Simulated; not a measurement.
# RbTa2As3: one candidate of a structure search, part 3 of 3

The task: take a trial cell of RbTa2As3 to zero force and stress.

DFT PBE, scalar-relativistic, plane waves, PAW.

### Step 6. Changed: ecutwfc 51.4 Ry, occupations.method fermi_dirac, occupations.width 0.01, chi_scale 0.1

input.yaml

```yaml
crystal:
  lattice:
    - [7.0973763151, 0.0, 0.0]
    - [-3.5486881576, 6.1465081891, 0.0]
    - [0.0, 0.0, 3.2859707364]
  atoms:
    - { symbol: Rb, position: [0.0, 0.0, 0.0] }
    - { symbol: Ta, position: [0.6666666667, 0.3333333333, 0.0] }
    - { symbol: Ta, position: [0.3333333333, 0.6666666667, 0.0] }
    - { symbol: As, position: [0.5, 0.0, 0.5] }
    - { symbol: As, position: [0.5, 0.5, 0.5] }
    - { symbol: As, position: [0.0, 0.5, 0.5] }
basis:
  ecutwfc: "51.4 Ry"
kpoints:
  mp_grid: { grid: [6, 6, 12] }
hamiltonian:
  xc: pbe
scf:
  occupations: { method: fermi_dirac, width: 0.01 }
  initial_density: { chi_scale: 0.1 }
output:
  forces: true
  eigenvalues: true
  stress: true
```

Run with:

```console
$ dft run input.yaml --threads 1 --pin off --max-ram 2048MiB --backend cpu --events-out ev --progress --plain --runs-dir out
```

The log of the run, cut to the lines that bear on the results:

```text
Warning: RAYON_NUM_THREADS=1 ignored (pool sized by the plan → 1); use --threads N
[...]
Pseudopotentials: kind: paw
Pseudopotential: Rb, paw, valence charge 9, recommended cutoff 420 eV (normal), Rb.paw
Pseudopotential: Ta, paw, valence charge 13, recommended cutoff 420 eV (normal), Ta.paw
Pseudopotential: As, paw, valence charge 15, recommended cutoff 420 eV (normal), As.paw
Functional definition: PBE
[...]
Crystal: 6 atoms, lattice volume = 143.347 Å³
[...]
  atom   3  Ta    -0.00000000    -0.00000000     0.00000000
  atom   4  As     0.00000000     0.00000000     0.00000000
  atom   5  As    -0.00000000    -0.00000000     0.00000000
  atom   6  As    -0.00000000     0.00000000     0.00000000
[...]
--- Stress (GPa, compression-positive) ---
       -0.153195       0.000000       0.000000
        0.000000      -0.153195       0.000000
        0.000000       0.000000       0.178847
  P = ⅓ Tr σ = -0.0425 GPa (-0.425 kbar)
--- Band table (eV; the first three rows and the last of 49) ---
[...]
```

It took 55 s on 1 thread of Arm Neoverse V1, shared host; peak memory 0.79 GiB.

| run | ending | energy change | pressure (GPa) | gap (eV) | force (eV/Å) | cycles | time |
| --- | --- | --- | --- | --- | --- | --- | --- |
| step 5 | converged | 0 | 0.0 | 0.00 | 0.00 | - | 96 s |
| variant | converged | -0.6 meV/atom (σ→0) | 0.0 | 0.00 | 0.00 | 10 | 55 s |

Changing the cutoff, smearing and start moves the energy by -0.6 meV/atom (σ→0 values). More than one kind of setting changed, and this run alone doesn't tell their shares apart.

### Step 7. Outcome

This closing draws on all 3 parts. Changes of volume or cell count from the first structure of part 1.

| quantity | value |
| --- | --- |
| symmetry at the end (tolerance 0.05 Å) | space group P6/mmm (No. 191) |
| conventional cell | a = 7.097 Å, b = 7.097 Å, c = 3.286 Å, α = 90.00°, β = 90.00°, γ = 120.00° |
| volume | 23.89 Å³/atom |
| energy over the elements | -0.10 eV/atom |
| gap on the mesh | none (metal) |

In words: The space group P6/mmm (No. 191) is kept, and the volume per atom grows by 2.4 % from the first guess. A negative formation energy is needed for stability but isn't enough; other structures and compounds were not set against it here. No finished test with a distortion of lower symmetry is shown, so the end may be a saddle point. The runs treat Ta without spin-orbit coupling.
